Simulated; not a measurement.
**C10H9N: one molecule under many settings**

How do the results and run time of C10H9N respond when the settings are drawn wide?

The runs use an electronic-structure code, Gaussian basis; the settings change from run to run.

## (1) The geometry

The structure was relaxed beforehand with PBE0-D4 in a triple-zeta def2 set.

SMILES `Cc1ccc2ccccc2n1`, 20 atoms, charge 0, spin multiplicity 1.

Atoms are counted from 1 here; the program's logs count them from 0.

Bond lengths: C1–C2 1.496 Å, C1–H12 1.094 Å, C1–H13 1.088 Å, C1–H14 1.094 Å, C2–C3 1.419 Å, C2–N11 1.309 Å, C3–C4 1.361 Å, C3–H15 1.084 Å, C4–C5 1.410 Å, C4–H16 1.085 Å, C5–C6 1.409 Å, C5–C10 1.418 Å, C6–C7 1.368 Å, C6–H17 1.085 Å, C7–C8 1.408 Å, C7–H18 1.084 Å, C8–C9 1.368 Å, C8–H19 1.084 Å and more. Angles: C2–C1–H12 110.9°, C2–C1–H13 109.8°, C2–C1–H14 110.9°, H12–C1–H13 109.0°, H12–C1–H14 107.1°, H13–C1–H14 109.0°, C1–C2–C3 119.7°, C1–C2–N11 117.8°, C3–C2–N11 122.5°, C2–C3–C4 119.5°, C2–C3–H15 119.5°, C4–C3–H15 121.0°, C3–C4–C5 119.4°, C3–C4–H16 121.1°, C5–C4–H16 119.5°, C4–C5–C6 123.4°, C4–C5–C10 117.1°, C6–C5–C10 119.5° and more.

Geometry (Å):

| atom | x (Å) | y (Å) | z (Å) |
| --- | --- | --- | --- |
| C1 | 1.6944 | -2.4007 | -1.5982 |
| C2 | 0.7664 | -1.4398 | -0.9254 |
| C3 | -0.6259 | -1.7110 | -0.8971 |
| C4 | -1.4679 | -0.8342 | -0.2840 |
| C5 | -0.9405 | 0.3296 | 0.3128 |
| C6 | -1.7337 | 1.2922 | 0.9686 |
| C7 | -1.1570 | 2.4001 | 1.5271 |
| C8 | 0.2360 | 2.5873 | 1.4503 |
| C9 | 1.0296 | 1.6680 | 0.8195 |
| C10 | 0.4632 | 0.5166 | 0.2350 |
| N11 | 1.2857 | -0.3689 | -0.3807 |
| H12 | 1.6313 | -3.3907 | -1.1376 |
| H13 | 2.7181 | -2.0388 | -1.5238 |
| H14 | 1.4339 | -2.5195 | -2.6539 |
| H15 | -1.0028 | -2.6137 | -1.3642 |
| H16 | -2.5372 | -1.0164 | -0.2472 |
| H17 | -2.8069 | 1.1401 | 1.0228 |
| H18 | -1.7708 | 3.1380 | 2.0305 |
| H19 | 0.6807 | 3.4695 | 1.8966 |
| H20 | 2.1035 | 1.7922 | 0.7489 |

## (2) SVWN5/6-31++G**

This run has high accuracy.

in.yaml reads:

```yaml
crystal:
  periodic: [false, false, false]
  atoms:
    - {symbol: C, position_ang: [1.694377, -2.400651, -1.598227]}
    - {symbol: C, position_ang: [0.766390, -1.439753, -0.925376]}
    - {symbol: C, position_ang: [-0.625913, -1.710991, -0.897055]}
    - {symbol: C, position_ang: [-1.467866, -0.834162, -0.283958]}
    - {symbol: C, position_ang: [-0.940539, 0.329567, 0.312841]}
    - {symbol: C, position_ang: [-1.733715, 1.292235, 0.968594]}
    - {symbol: C, position_ang: [-1.157045, 2.400117, 1.527060]}
    - {symbol: C, position_ang: [0.236045, 2.587275, 1.450289]}
    - {symbol: C, position_ang: [1.029557, 1.667961, 0.819458]}
    - {symbol: C, position_ang: [0.463191, 0.516581, 0.234954]}
    - {symbol: N, position_ang: [1.285733, -0.368873, -0.380673]}
    - {symbol: H, position_ang: [1.631348, -3.390736, -1.137645]}
    - {symbol: H, position_ang: [2.718149, -2.038763, -1.523772]}
    - {symbol: H, position_ang: [1.433869, -2.519508, -2.653887]}
    - {symbol: H, position_ang: [-1.002826, -2.613737, -1.364218]}
    - {symbol: H, position_ang: [-2.537245, -1.016376, -0.247225]}
    - {symbol: H, position_ang: [-2.806856, 1.140062, 1.022753]}
    - {symbol: H, position_ang: [-1.770807, 3.137983, 2.030532]}
    - {symbol: H, position_ang: [0.680685, 3.469520, 1.896632]}
    - {symbol: H, position_ang: [2.103478, 1.792230, 0.748915]}
basis:
  gaussian: {orbitals: "6-31++G**"}
hamiltonian: {xc: {name: SVWN5}}
accuracy: high
output: {forces: true}
```

Launch:

```bash
> dft run in.yaml --threads 4 --pin off --events-out ev --progress --plain --max-ram 46080MiB --backend cpu
```

Log, cut to the lines that bear on the results:

```text
Functional definition: SVWN5
  name "SVWN5"
  cite "Dirac, Proc. Camb. Phil. Soc. 26, 376 (1930) doi:10.1017/S0305004100016108"
  cite "Slater, Phys. Rev. 81, 385 (1951) doi:10.1103/PhysRev.81.385"
  cite "Vosko, Wilk & Nusair, Can. J. Phys. 58, 1200 (1980) doi:10.1139/p80-159"
[...]
5713 factors; integrals over basis functions are off by at most 9.3e-9 eV
[...]
mean field -11899.43048367 eV, -437.2960045513 hartree, gradient 4.5e-8 eV, S^2 0.000000; 0 other end points of the search recorded, 0 dependent functions left out
[...]
reference -11899.43049216 eV, -437.2960048633 hartree; 38, 38 occupied and 225, 225 virtual orbitals, 5713 factors
Total energy: -11899.43049216 eV, -437.2960048633 hartree
Atom 0 at     1.694377    -2.400651    -1.598227 Å, force    -0.395482     0.320628     0.235724 eV/Å
Atom 1 at     0.766390    -1.439753    -0.925376 Å, force     0.053169    -0.528725    -0.310030 eV/Å
Atom 2 at    -0.625913    -1.710991    -0.897055 Å, force     0.296843     0.042700    -0.014478 eV/Å
Atom 3 at    -1.467866    -0.834162    -0.283958 Å, force     0.128971     0.270312     0.137530 eV/Å
Atom 4 at    -0.940539     0.329567     0.312841 Å, force    -0.236499    -0.031980     0.013254 eV/Å
Atom 5 at    -1.733715     1.292235     0.968594 Å, force     0.196073    -0.197478    -0.138326 eV/Å
Atom 6 at    -1.157045     2.400117     1.527060 Å, force     0.288912     0.035638    -0.019197 eV/Å
Atom 7 at     0.236045     2.587275     1.450289 Å, force    -0.281620    -0.043053     0.014119 eV/Å
Atom 8 at     1.029557     1.667961     0.819458 Å, force    -0.159859    -0.212682    -0.101301 eV/Å
Atom 9 at     0.463191     0.516581     0.234954 Å, force     0.214142     0.077575     0.014711 eV/Å
Atom 10 at     1.285733    -0.368873    -0.380673 Å, force     0.293753     0.370639     0.174724 eV/Å
Atom 11 at     1.631348    -3.390736    -1.137645 Å, force    -0.019207    -0.376400     0.160785 eV/Å
Atom 12 at     2.718149    -2.038763    -1.523772 Å, force     0.407663     0.166109     0.042251 eV/Å
Atom 13 at     1.433869    -2.519508    -2.653887 Å, force    -0.091637    -0.056950    -0.395345 eV/Å
Atom 14 at    -1.002826    -2.613737    -1.364218 Å, force    -0.151969    -0.405922    -0.212359 eV/Å
Atom 15 at    -2.537245    -1.016376    -0.247225 Å, force    -0.475625    -0.058634     0.029042 eV/Å
Atom 16 at    -2.806856     1.140062     1.022753 Å, force    -0.474394    -0.088960     0.012029 eV/Å
Atom 17 at    -1.770807     3.137983     2.030532 Å, force    -0.266275     0.317914     0.216969 eV/Å
Atom 18 at     0.680685     3.469520     1.896632 Å, force     0.190768     0.378690     0.191772 eV/Å
Atom 19 at     2.103478     1.792230     0.748915 Å, force     0.482273     0.020580    -0.051875 eV/Å
Dipole moment:    -0.363787    -0.121855    -0.021952 e Å
```

Wall time 21 s (4 threads of AMD EPYC 7R13, shared host); peak memory 2 GiB.

Largest force 0.615 eV/Å, dipole 1.85 D.

## (3) PBE0/def2-mTZVP

Set apart from the defaults: atoms shaken by 0.15 Å.

in.yaml reads:

```yaml
crystal:
  periodic: [false, false, false]
  atoms:
    - {symbol: C, position_ang: [1.486439, -2.604514, -1.415112]}
    - {symbol: C, position_ang: [0.670611, -1.450697, -1.210927]}
    - {symbol: C, position_ang: [-0.486250, -1.567708, -0.707334]}
    - {symbol: C, position_ang: [-1.292625, -0.960268, -0.053405]}
    - {symbol: C, position_ang: [-0.819183, 0.433474, 0.217320]}
    - {symbol: C, position_ang: [-1.998565, 1.417598, 1.194516]}
    - {symbol: C, position_ang: [-1.238654, 2.299668, 1.465497]}
    - {symbol: C, position_ang: [0.254973, 2.608136, 1.548478]}
    - {symbol: C, position_ang: [1.110376, 1.799273, 0.615682]}
    - {symbol: C, position_ang: [0.588622, 0.419746, 0.284297]}
    - {symbol: N, position_ang: [1.425803, -0.213553, -0.387837]}
    - {symbol: H, position_ang: [1.877684, -3.584015, -1.200056]}
    - {symbol: H, position_ang: [2.641129, -2.040377, -1.887677]}
    - {symbol: H, position_ang: [1.415667, -2.548935, -3.067947]}
    - {symbol: H, position_ang: [-1.190510, -2.647131, -1.515304]}
    - {symbol: H, position_ang: [-2.502508, -1.104887, -0.302962]}
    - {symbol: H, position_ang: [-2.763136, 1.069076, 0.904723]}
    - {symbol: H, position_ang: [-1.804186, 2.989135, 2.378795]}
    - {symbol: H, position_ang: [0.555045, 3.687568, 2.047081]}
    - {symbol: H, position_ang: [2.495938, 1.733862, 0.580962]}
basis:
  gaussian: {orbitals: def2-mTZVP}
hamiltonian: {xc: {name: PBE0}}
```

Launched as before.

Log:

```text
Functional definition: PBE0
  name "PBE0"
  cite "Adamo & Barone, J. Chem. Phys. 110, 6158 (1999) doi:10.1063/1.478522"
  cite "Perdew, Burke & Ernzerhof, Phys. Rev. Lett. 77, 3865 (1996) doi:10.1103/PhysRevLett.77.3865"
  parent pbe
  parameter a = 0.25
  parameter kappa = 0.804
  parameter beta = 0.06672455060314922
  exchange = (1 - a)*pbe_x(kappa = kappa, mu = beta*pi^2/3) + a*exact_x
  correlation = pbe_c(beta = beta)
2374 factors; their error is unknown
mean field evaluation 1: about -11957.9334 eV, gradient 8.5e1 eV
mean field evaluation 2: about -11930.7119 eV, gradient 1.3e2 eV
mean field evaluation 4: about -11975.9297 eV, gradient 2.3e1 eV
mean field evaluation 8: about -11977.2416 eV, gradient 3.3e-1 eV
mean field evaluation 16: about -11977.2255 eV, gradient 2.3e-3 eV
mean field -11977.22554207 eV, -440.1549202161 hartree, gradient 6.7e-5 eV, S^2 0.000000; 0 other end points of the search recorded, 0 dependent functions left out
reference -11977.22558558 eV, -440.1549218148 hartree; 38, 38 occupied and 198, 198 virtual orbitals, 2374 factors
Total energy: -11977.22558558 eV, -440.1549218148 hartree
```

Wall time 4.6 s (4 threads of AMD EPYC 7R13, shared host).

## (4) r2SCAN/x2c-TZVPPall

Options: atoms shaken by 0.08 Å, rVV10 dispersion.

in.yaml reads:

```yaml
crystal:
  periodic: [false, false, false]
  atoms:
    - {symbol: C, position_ang: [1.590525, -2.351199, -1.574951]}
    - {symbol: C, position_ang: [0.790126, -1.399091, -0.874155]}
    - {symbol: C, position_ang: [-0.586566, -1.754203, -0.880864]}
    - {symbol: C, position_ang: [-1.505504, -0.828913, -0.376834]}
    - {symbol: C, position_ang: [-0.898853, 0.216709, 0.377103]}
    - {symbol: C, position_ang: [-1.839318, 1.302034, 1.055119]}
    - {symbol: C, position_ang: [-1.125656, 2.395510, 1.570544]}
    - {symbol: C, position_ang: [0.258032, 2.497988, 1.454001]}
    - {symbol: C, position_ang: [1.091158, 1.783354, 0.819302]}
    - {symbol: C, position_ang: [0.439590, 0.297807, 0.177709]}
    - {symbol: N, position_ang: [1.181888, -0.400289, -0.482701]}
    - {symbol: H, position_ang: [1.725027, -3.382019, -1.071693]}
    - {symbol: H, position_ang: [2.835816, -2.060784, -1.582223]}
    - {symbol: H, position_ang: [1.470322, -2.548873, -2.622262]}
    - {symbol: H, position_ang: [-0.827023, -2.623295, -1.437823]}
    - {symbol: H, position_ang: [-2.410941, -1.007215, -0.247123]}
    - {symbol: H, position_ang: [-2.830147, 1.120076, 1.032956]}
    - {symbol: H, position_ang: [-1.856818, 3.124315, 1.989207]}
    - {symbol: H, position_ang: [0.668770, 3.545484, 1.902207]}
    - {symbol: H, position_ang: [2.074472, 1.652224, 0.972074]}
basis:
  gaussian: {orbitals: x2c-TZVPPall}
hamiltonian: {xc: {name: r2SCAN}, dispersion: rvv10}
output: {forces: true}
```

Launch:

```bash
> dft run in.yaml --threads 4 --pin off --events-out ev --progress --plain --max-ram 46080MiB --backend cuda --devices 0, --max-vram 37GiB
```

Log, cut to the lines that bear on the results:

```text
Functional definition: r2SCAN+rVV10
  name "r2SCAN+rVV10"
  cite "Furness, Kaplan, Ning, Perdew & Sun, J. Phys. Chem. Lett. 11, 8208 (2020) doi:10.1021/acs.jpclett.0c02405"
  cite "Furness, Kaplan, Ning, Perdew & Sun, J. Phys. Chem. Lett. 11, 9248 (2020) doi:10.1021/acs.jpclett.0c03077"
  cite "Vydrov & Van Voorhis, J. Chem. Phys. 133, 244103 (2010) doi:10.1063/1.3521275"
  cite "Sabatini, Gorni & de Gironcoli, Phys. Rev. B 87, 041108(R) (2013) doi:10.1103/PhysRevB.87.041108"
  cite "Ning et al., Phys. Rev. B 106, 075422 (2022) doi:10.1103/PhysRevB.106.075422"
  parent "r2scan"
[...]
2486 factors; their error is unknown
[...]
mean field -12000.03163378 eV, -440.9930286278 hartree, gradient 5.8e-5 eV, S^2 0.000000; 0 other end points of the search recorded, 0 dependent functions left out
[...]
Atom 10 at     1.181888    -0.400289    -0.482701 Å, force     9.773448     8.665678     2.375384 eV/Å
Atom 11 at     1.725027    -3.382019    -1.071693 Å, force    -0.833694     1.389679    -0.573994 eV/Å
Atom 12 at     2.835816    -2.060784    -1.582223 Å, force    -3.366304    -0.230074     0.209333 eV/Å
Atom 13 at     1.470322    -2.548873    -2.622262 Å, force    -0.861195     0.066806    -0.556433 eV/Å
Atom 14 at    -0.827023    -2.623295    -1.437823 Å, force    -0.651925    -0.765813    -0.204211 eV/Å
Atom 15 at    -2.410941    -1.007215    -0.247123 Å, force    -8.264853    -1.498554     0.381226 eV/Å
Atom 16 at    -2.830147     1.120076     1.032956 Å, force    -3.166385    -0.314717     0.138499 eV/Å
Atom 17 at    -1.856818     3.124315     1.989207 Å, force     1.453091     0.075477     0.024572 eV/Å
Atom 18 at     0.668770     3.545484     1.902207 Å, force    -0.716990    -2.399274    -0.613749 eV/Å
Atom 19 at     2.074472     1.652224     0.972074 Å, force     3.583612     0.488970    -0.036460 eV/Å
Dipole moment:    -0.340097    -0.188773    -0.021577 e Å
```

Wall time 6.5 s (1 × H100 (card shared with other runs) with 4 threads of AMD EPYC 7R13, shared host).

Largest force 16.225 eV/Å, dipole 1.87 D.

## (5) r2SCAN50/def2-SVPD

Options: charge +1, multiplicity 2, the search for lower states set to light.

in.yaml reads:

```yaml
crystal:
  periodic: [false, false, false]
  atoms:
    - {symbol: C, position_ang: [1.694377, -2.400651, -1.598227]}
    - {symbol: C, position_ang: [0.766390, -1.439753, -0.925376]}
    - {symbol: C, position_ang: [-0.625913, -1.710991, -0.897055]}
    - {symbol: C, position_ang: [-1.467866, -0.834162, -0.283958]}
    - {symbol: C, position_ang: [-0.940539, 0.329567, 0.312841]}
    - {symbol: C, position_ang: [-1.733715, 1.292235, 0.968594]}
    - {symbol: C, position_ang: [-1.157045, 2.400117, 1.527060]}
    - {symbol: C, position_ang: [0.236045, 2.587275, 1.450289]}
    - {symbol: C, position_ang: [1.029557, 1.667961, 0.819458]}
    - {symbol: C, position_ang: [0.463191, 0.516581, 0.234954]}
    - {symbol: N, position_ang: [1.285733, -0.368873, -0.380673]}
    - {symbol: H, position_ang: [1.631348, -3.390736, -1.137645]}
    - {symbol: H, position_ang: [2.718149, -2.038763, -1.523772]}
    - {symbol: H, position_ang: [1.433869, -2.519508, -2.653887]}
    - {symbol: H, position_ang: [-1.002826, -2.613737, -1.364218]}
    - {symbol: H, position_ang: [-2.537245, -1.016376, -0.247225]}
    - {symbol: H, position_ang: [-2.806856, 1.140062, 1.022753]}
    - {symbol: H, position_ang: [-1.770807, 3.137983, 2.030532]}
    - {symbol: H, position_ang: [0.680685, 3.469520, 1.896632]}
    - {symbol: H, position_ang: [2.103478, 1.792230, 0.748915]}
basis:
  gaussian: {orbitals: def2-SVPD}
total_charge: 1
magnetization: {spin_polarized: true, initial_magnetization: 1}
hamiltonian: {xc: {name: r2SCAN50}}
scf: {lower_state_search: light}
```

Same command.

Log, cut to the lines that bear on the results:

```text
Functional definition: r2SCAN50
  name "r2SCAN50"
  cite "Bursch, Neugebauer, Ehlert & Grimme, J. Chem. Phys. 156, 134105 (2022) doi:10.1063/5.0086040"
  cite "Furness, Kaplan, Ning, Perdew & Sun, J. Phys. Chem. Lett. 11, 8208 (2020) doi:10.1021/acs.jpclett.0c02405"
  cite "Furness, Kaplan, Ning, Perdew & Sun, J. Phys. Chem. Lett. 11, 9248 (2020) doi:10.1021/acs.jpclett.0c03077"
  parent r2scan
[...]
2767 factors; their error is unknown
[...]
mean field -11980.77320906 eV, -440.2852945732 hartree, gradient 2.2e-5 eV, S^2 0.799266; 6 other end points of the search recorded, 0 dependent functions left out
reference -11980.77321994 eV, -440.2852949731 hartree; 38, 37 occupied and 254, 255 virtual orbitals, 2767 factors
Total energy: -11980.77321994 eV, -440.2852949731 hartree
```

Run time: 14 s. Hardware: 1 × H100 (card shared with other runs) with 4 threads of AMD EPYC 7R13, shared host.

⟨S²⟩ 0.799.

## (6) PBE-QIDH/def2-mTZVP

Options: atoms shaken by 0.15 Å, finite nuclei, the search for lower states set to off.

in.yaml reads:

```yaml
crystal:
  periodic: [false, false, false]
  atoms:
    - {symbol: C, position_ang: [1.613146, -2.440954, -1.592591]}
    - {symbol: C, position_ang: [0.872968, -1.506317, -0.958915]}
    - {symbol: C, position_ang: [-0.779970, -1.781220, -0.849365]}
    - {symbol: C, position_ang: [-1.546054, -1.113146, -0.283869]}
    - {symbol: C, position_ang: [-0.923112, 0.537435, 0.489934]}
    - {symbol: C, position_ang: [-1.786168, 1.326076, 1.147146]}
    - {symbol: C, position_ang: [-1.145125, 2.266181, 1.337181]}
    - {symbol: C, position_ang: [0.336004, 2.733603, 1.285503]}
    - {symbol: C, position_ang: [0.973115, 1.635656, 0.740002]}
    - {symbol: C, position_ang: [0.246281, 0.331478, 0.306640]}
    - {symbol: N, position_ang: [1.291877, -0.322532, -0.455831]}
    - {symbol: H, position_ang: [1.834900, -3.423899, -0.979643]}
    - {symbol: H, position_ang: [2.692381, -1.909881, -1.679042]}
    - {symbol: H, position_ang: [1.489146, -2.211808, -2.570676]}
    - {symbol: H, position_ang: [-0.954449, -2.546158, -1.471427]}
    - {symbol: H, position_ang: [-2.527643, -0.953702, -0.067211]}
    - {symbol: H, position_ang: [-2.956360, 1.466798, 1.002727]}
    - {symbol: H, position_ang: [-1.651166, 3.098035, 2.008892]}
    - {symbol: H, position_ang: [0.805663, 3.616428, 1.688880]}
    - {symbol: H, position_ang: [2.016325, 1.759102, 0.887518]}
basis:
  gaussian: {orbitals: def2-mTZVP, nuclear_model: gaussian}
hamiltonian: {xc: {name: PBE-QIDH}}
scf: {lower_state_search: off}
output: {forces: true}
```

Launch:

```bash
> dft run in.yaml --threads 4 --pin off --events-out ev --progress --plain --max-ram 46080MiB --backend cpu
```

Log:

```text
Functional definition: PBE-QIDH
  name "PBE-QIDH"
  cite "Brémond, Sancho-García, Pérez-Jiménez & Adamo, J. Chem. Phys. 141, 031101 (2014) doi:10.1063/1.4890314"
  cite "Perdew, Burke & Ernzerhof, Phys. Rev. Lett. 77, 3865 (1996) doi:10.1103/PhysRevLett.77.3865"
  parameter a = 3^(-1/3)
  parameter c = 1/3
  exchange = (1 - a)*pbe_x + a*exact_x
  correlation = (1 - c)*pbe_c + c*(mp2_os + mp2_ss)
these checks for a lower state are left out or cut short: starts, cluster_reference, orbital_swaps, neighbouring_geometries, increment
2227 factors; integrals over basis functions are off by at most 1.2e-3 eV
mean field evaluation 1: about -11952.9015 eV, gradient 6.1e1 eV
mean field evaluation 2: about -11952.9151 eV, gradient 6.1e1 eV
mean field evaluation 4: about -11961.9417 eV, gradient 1.1e1 eV
mean field evaluation 8: about -11962.2489 eV, gradient 9.8e-1 eV
mean field evaluation 16: about -11962.2518 eV, gradient 8.1e-4 eV
mean field -11962.25183058 eV, -439.6046464681 hartree, gradient 8.2e-6 eV, S^2 0.000000; 0 other end points of the search recorded, 0 dependent functions left out
11 core orbitals not correlated: weight in the atoms' cores, before any rotation towards them, 1.000 or more for the frozen orbitals, at most 0.000 for the correlated occupied ones
reference -11962.25184747 eV, -439.6046470890 hartree; 27, 27 occupied and 198, 198 virtual orbitals, 2227 factors
second order -47.08611610 eV of doubles, -0.00000000 eV of singles
the calculation of the forces begins
Total energy: -11977.94721950 eV, -440.1814413726 hartree
Atom 0 at     1.613146    -2.440954    -1.592591 Å, force     7.727336    -1.673083     1.484759 eV/Å
Atom 1 at     0.872968    -1.506317    -0.958915 Å, force    -5.948458     6.908609     5.432200 eV/Å
Atom 2 at    -0.779970    -1.781220    -0.849365 Å, force    12.714239    -5.626015    -5.665499 eV/Å
Atom 3 at    -1.546054    -1.113146    -0.283869 Å, force    -6.226353    11.906805     8.150497 eV/Å
Atom 4 at    -0.923112     0.537435     0.489934 Å, force   -10.651476   -10.502578    -3.484011 eV/Å
Atom 5 at    -1.786168     1.326076     1.147146 Å, force   -11.349264   -11.366392    -4.519709 eV/Å
Atom 6 at    -1.145125     2.266181     1.337181 Å, force     9.555587    22.980086     9.161428 eV/Å
Atom 7 at     0.336004     2.733603     1.285503 Å, force    -3.343730    -5.933554    -1.932659 eV/Å
Atom 8 at     0.973115     1.635656     0.740002 Å, force     0.129768     1.320598     1.866315 eV/Å
Atom 9 at     0.246281     0.331478     0.306640 Å, force    14.485061     5.914169    -0.783769 eV/Å
Atom 10 at     1.291877    -0.322532    -0.455831 Å, force    -2.874121    -5.166409    -0.818057 eV/Å
Atom 11 at     1.834900    -3.423899    -0.979643 Å, force    -1.107550     1.631513    -2.282071 eV/Å
Atom 12 at     2.692381    -1.909881    -1.679042 Å, force    -1.669623    -1.330679     1.066875 eV/Å
Atom 13 at     1.489146    -2.211808    -2.570676 Å, force    -1.373052    -1.802474    -3.839808 eV/Å
Atom 14 at    -0.954449    -2.546158    -1.471427 Å, force    -1.063422    -3.221681    -1.892419 eV/Å
Atom 15 at    -2.527643    -0.953702    -0.067211 Å, force    -2.695427    -0.722242    -0.143526 eV/Å
Atom 16 at    -2.956360     1.466798     1.002727 Å, force     2.585820    -1.419159     0.846919 eV/Å
Atom 17 at    -1.651166     3.098035     2.008892 Å, force     0.331714    -0.943309    -1.669422 eV/Å
Atom 18 at     0.805663     3.616428     1.688880 Å, force    -0.550160     0.005515    -0.030414 eV/Å
Atom 19 at     2.016325     1.759102     0.887518 Å, force     1.323111    -0.959722    -0.947629 eV/Å
Dipole moment:    -0.183713    -0.237961    -0.139500 e Å
Checks for a lower state left out: starts, cluster_reference, orbital_swaps, neighbouring_geometries, increment
```

Wall time 23 s (4 threads of AMD EPYC 7R13, shared host).

Largest force 26.520 eV/Å, dipole 1.59 D.

(Part 1 of 2 ends here.)
